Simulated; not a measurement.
Crystal: MoRh.

```xyz
2
Lattice="2.7954 0.0000 0.0000 -1.3977 2.4209 0.0000 0.0000 0.0000 4.4374" Properties=species:S:1:pos:R:3 pbc="T T T"
Rh    0.0000    1.6139    0.0000
Mo    0.0000    0.0000    2.2187
```

The cell comes from a database or a generator and needn't be the stable form of this composition.

A run of the program on this cell left the log below. Logs are shortened: lines on timing, memory, paths and dates and some standing lists are left out, and cuts for length are marked.

```text
Warning: RAYON_NUM_THREADS=2 ignored (pool sized by the plan → 2); use --threads N
Engine: dft, aarch64-unknown-linux-gnu
Pseudopotentials: kind: paw
Pseudopotential: Rh, paw, valence charge 17, recommended cutoff 420 eV (normal), Rh.paw
Pseudopotential: Mo, paw, valence charge 14, recommended cutoff 420 eV (normal), Mo.paw
Functional definition: PBEsol
  exchange = pbesol_x
  correlation = pbesol_c
Crystal: 2 atoms, lattice volume = 30.030 Å³
Basis set: ecut = 420 eV, 591 PW (Γ), exchange–correlation on 40×40×60 points (8 copies of the dense FFT grid, shifted against one another)
Bands: 20, of which v1, the nominal top of the filled ones, is band 16 counted from 1 (15 counted from 0)
Symmetry: 12 space group operations
Space group: P-6m2 (ITA 187), of the structure as read, at distance tolerance 3.1e-5 Å
k-points: 64 of 726 (time reversal used)
Non-local potential: Rh, projectors of the file, l = 0: 3, l = 1: 2, l = 2: 2, l = 3: 1
Non-local potential: Mo, projectors of the file, l = 0: 3, l = 1: 2, l = 2: 2, l = 3: 1
PAW form: soft (Blöchl's): semilocal exchange-correlation on the pseudo side does not see the compensation charge
PAW frozen core: Rh, regenerated for the run's functional, and the local potential with it (the file was generated under x = pbe(κ = 0.804, μ = 0.2195149727645171), c = pbe(β = 0.06672455060314922))
PAW frozen core: Mo, regenerated for the run's functional, and the local potential with it (the file was generated under x = pbe(κ = 0.804, μ = 0.2195149727645171), c = pbe(β = 0.06672455060314922))
PAW one-centre angular grid: Rh, 590 points (default); XC on 64 Gauss nodes
PAW one-centre angular grid: Mo, 590 points (default); XC on 64 Gauss nodes
Initial density: superposition of atomic densities (neutral atoms: chi_scale 0, normalization atom), corrected by the library's trained network
Initial wavefunctions: pseudopotential atomic-orbital guess
Functional: x = pbesol(κ = 0.804, μ = 0.12345679012345678), c = pbesol(β = 0.046)
SCF iter   1: F=—  HF=-11236.407033 eV  |F-HF|=—  |Δ(HF+E_count)|=         —  Δρ=1.10e-2  dr2=1.80e-2  ethr=1.77e-3  ⟨swp⟩=4.9  Hψ=5193  notcnv=0
preconditioner: auto → none  [metal: Δε(μ)=0.033 eV  Ē_g=5.770 eV  σ=0.050 eV  W_gap=0.16  n_scr=8 (ndim 8)  ℏωp=26.2 eV  f_vac=0.000  D(μ)=1.76/eV (n_scr^D=22)  sad-step TF]
SCF iter   2: F=—  HF=-11236.406796 eV  |F-HF|=—  |Δ(HF+E_count)|=   2.37e-4  Δρ=6.45e-3  dr2=1.12e-2  ethr=5.81e-5  ⟨swp⟩=1.9  Hψ=2065  notcnv=0
SCF iter   3: F=—  HF=-11236.405228 eV  |F-HF|=—  |Δ(HF+E_count)|=   1.57e-3  Δρ=8.33e-4  dr2=3.18e-4  ethr=3.62e-5  ⟨swp⟩=1.4  Hψ=1480  notcnv=0
[... 74 lines left out ...]
Harris-Foulkes:  -11236.464468 eV  (|F-HF|=5.46e-12)
Internal energy: -11236.451894 eV  (E = F + TS)
E sigma→0 (E₀):  -11236.458181 eV
Entropy (-TS):   -0.012574 eV (-6.287 meV/atom)
Fermi energy:    22.145227 eV
--- Per-component energies (eV) ---
  E_band       = -127.027617
  E_kinetic    = 1016.499284
  E_local      = -2382.084111  (includes V_loc(G=0)·N_el)
  E_nonlocal   = 500.614325
  E_hartree    = 831.233560
  E_xc         = -403.971666
  E_vxc        = -507.716772  (∫ρ·V_xc dr)
  E_paw        = -6667.622793  (= ΣΔE_a)
  E_vpaw       = -416.808320  (= ΣTr[D̂ρ^β])
  E_aug_tail   = 0.000866  (compensation charges beyond the density's cutoff)
  E_ewald      = -4131.606857
  E_core_change = 0.485499  (= ΣΔE_core)
  E_smearing   = -0.012574  (= −TS)
  E_closure    = -0.000000  (closes the sum)
  Σ components = -11236.464468   (vs F -11236.464468, Δ=0.00e0)
--- Forces (eV/Å), atoms counted from 1 ---
  atom   1  Rh     0.00000000    -0.00000000     0.00000000
  atom   2  Mo    -0.00000000     0.00000000     0.00000000
  max |Σ_I F_I| component: 3.59e-17 eV/Å
--- Stress (GPa, compression-positive) ---
        0.000669       0.000000       0.000000
       -0.000000       0.000669       0.000000
        0.000000       0.000000       0.022671
  P = ⅓ Tr σ = 0.0080 GPa (0.080 kbar)
--- Band table (eV; the first three rows and the last of 64) ---
  k-point 0: bands = ["-56.5615", "-38.7305", "-24.5905", "-24.1846", "-24.1846", "-12.8964", "-12.0817", "-12.0817", "14.4834", "16.3604", "19.4255", "19.4255", "20.1350", "20.6810", "20.6810", "21.5559", "21.5559", "23.4755", "24.7665", "24.7665"]
  k-point 1: bands = ["-56.5614", "-38.7313", "-24.5848", "-24.1845", "-24.1845", "-12.9109", "-12.0819", "-12.0819", "14.7841", "16.4545", "19.3613", "19.3613", "19.9626", "20.5264", "20.5264", "21.8335", "21.8335", "22.6420", "24.7838", "24.7838"]
  k-point 2: bands = ["-56.5613", "-38.7329", "-24.5734", "-24.1844", "-24.1844", "-12.9398", "-12.0825", "-12.0825", "15.5595", "16.6558", "19.2743", "19.2743", "19.5220", "20.2550", "20.2550", "21.1306", "22.3720", "22.3720", "24.7479", "24.7479"]
  k-point 63: bands = ["-56.4964", "-38.4925", "-24.5522", "-24.5076", "-24.4616", "-13.1159", "-12.8656", "-12.6929", "17.5619", "17.5991", "18.3047", "18.4975", "19.3285", "20.4752", "21.4943", "22.0706", "23.3304", "24.9108", "29.0662", "31.3326"]
--- Relaxed structure (5 steps of the walk, 4 accepted, 1 SCFs on fresh bases) ---
  F+E_penalty+E_count = -11236.46446755 eV   max|allowed force component| = 1.908e-17 eV/Å   (the final SCF, on the basis selected at the relaxed cell)
  cell:  # Å, volume = 28.5975 Å³
    - [2.744729866700901, 6.928376818387653e-34, 0.0]
    - [-1.3723649333504504, 2.3770057910888562, 0.0]
    - [0.0, 0.0, 4.383262646993343]
  atoms:
    - { symbol: Rh, position: [0.3333333333333333, 0.6666666666666666, 0.0] }
    - { symbol: Mo, position: [0.0, -2.7755575615628914e-17, 0.49999999999999994] }
```

**Question.** Write the input and the command behind it.

**Answer.** Relaxation of cell and atoms with PBEsol, no spin polarisation. The files as run (others can give the same):

input.yaml
```yaml
crystal:
  lattice:
    - [2.7954327564, 0.0, 0.0]
    - [-1.3977163782, 2.4209157816, 0.0]
    - [0.0, 0.0, 4.437367]
  atoms:
    - { symbol: Rh, position: [0.3333333333, 0.6666666667, 0.0] }
    - { symbol: Mo, position: [0.0, 0.0, 0.5] }
hamiltonian:
  xc: pbesol
  pseudopotentials: { kind: paw }
kpoints:
  mp_grid: { grid: [11, 11, 6] }
scf:
  occupations: { method: fermi_dirac, width: 0.05 }
output:
  forces: true
  stress: true
  eigenvalues: true
relax:
  f_tol: 0.01
  max_steps: 40
  cell: { stress_tol: 0.05 }
```

Potentials or basis: built-in PAW.
Run with:
```console
$ dft run input.yaml --threads 2 --pin off --max-ram 5632MiB --backend cpu --events-out ev --progress --plain --runs-dir out
```

Caveat: the plane-wave basis is chosen anew once the cell has moved, so the energies of steps on either side of that aren't comparable; the PAW data sets come from PBE, with cores solved anew for the run's functional, which leaves a small shift of forces and pressure.

Time and hardware: a run of the PBEsol cell relaxation behind this (2 atoms in its input) took 13 s of wall time on 2 threads of Arm Neoverse V1, with a peak memory of 0.35 GiB. The host was shared with other jobs. The program was a development build.
